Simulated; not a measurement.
# Sr2NiWO6: the cost of one run

Computed with an electronic-structure code (DFT PBE, scalar-relativistic, plane waves, PAW, unless a step's input says otherwise).

### 1 The starting structure

The structure is tetragonal, space group I4/m (No. 87). Conventional cell: a = 5.557 Å, b = 5.557 Å, c = 7.913 Å, α = 90.00°, β = 90.00°, γ = 90.00°. Sr (site symmetry -4) is surrounded by 12 O at 2.62 to 2.97 Å. Ni (site symmetry 4/m) has 6 O at 2.02 to 2.04 Å in its first shell of neighbours. Around W (site symmetry 4/m) lie 6 O at 1.92 to 1.94 Å. O (site symmetry m) has 1 W at 1.92 Å and 1 Ni at 2.04 Å and 2 Sr at 2.62 Å in its first shell of neighbours. Around O (site symmetry 4) lie 1 W at 1.94 Å and 1 Ni at 2.02 Å and 4 Sr at 2.78 Å.

As a file:

```cif
data_structure
_symmetry_space_group_name_H-M 'P 1'
_symmetry_Int_Tables_number 1
_cell_length_a 5.5763
_cell_length_b 5.5763
_cell_length_c 5.5763
_cell_angle_alpha 120.228
_cell_angle_beta 120.228
_cell_angle_gamma 89.606
_cell_volume 122.18
loop_
_atom_site_label
_atom_site_type_symbol
_atom_site_fract_x
_atom_site_fract_y
_atom_site_fract_z
_atom_site_occupancy
Sr1 Sr 0.75000 0.25000 0.50000 1
Sr2 Sr 0.25000 0.75000 0.50000 1
Ni1 Ni 0.00000 0.00000 0.00000 1
W1 W 0.50000 0.50000 0.00000 1
O1 O 0.22700 0.28900 0.51600 1
O2 O 0.28900 0.77300 0.06200 1
O3 O 0.77300 0.71100 0.48400 1
O4 O 0.71100 0.22700 0.93800 1
O5 O 0.25500 0.25500 0.00000 1
O6 O 0.74500 0.74500 0.00000 1
```

(A quick probe on a coarse mesh, which set the mesh and smearing, is not shown.)

### 3 Full relaxation

Input file input.yaml:

```yaml
crystal:
  lattice:
    - [-2.77855, 2.77855, 3.95655]
    - [2.77855, -2.77855, 3.95655]
    - [2.77855, 2.77855, -3.95655]
  atoms:
    - { symbol: Sr, position: [0.75, 0.25, 0.5] }
    - { symbol: Sr, position: [0.25, 0.75, 0.5] }
    - { symbol: Ni, position: [0.0, 0.0, 0.0], spin: 1.73 }
    - { symbol: W, position: [0.5, 0.5, 0.0] }
    - { symbol: O, position: [0.227, 0.289, 0.516] }
    - { symbol: O, position: [0.289, 0.773, 0.062] }
    - { symbol: O, position: [0.773, 0.711, 0.484] }
    - { symbol: O, position: [0.711, 0.227, 0.938] }
    - { symbol: O, position: [0.255, 0.255, 0.0] }
    - { symbol: O, position: [0.745, 0.745, 0.0] }
basis:
  ecutwfc: 420
kpoints:
  mp_grid: { grid: [8, 8, 8] }
hamiltonian:
  xc: pbe
scf:
  occupations: { method: gaussian, width: 0.02 }
output:
  forces: true
  stress: true
  eigenvalues: true
  populations: true
magnetization:
  spin_polarized: true
relax:
  adjacent_minimum: "off"
  f_tol: 0.01
  max_steps: 80
  cell: { stress_tol: 0.05 }
```

Command:

```
$ dft run input.yaml --threads 1 --pin off --max-ram 2560MiB --backend cpu --events-out ev --progress --plain --runs-dir out
```

What time and memory should one allow on 1 thread of Arm Neoverse V1, shared host?

About 13 min, with a peak of 0.97 GiB.
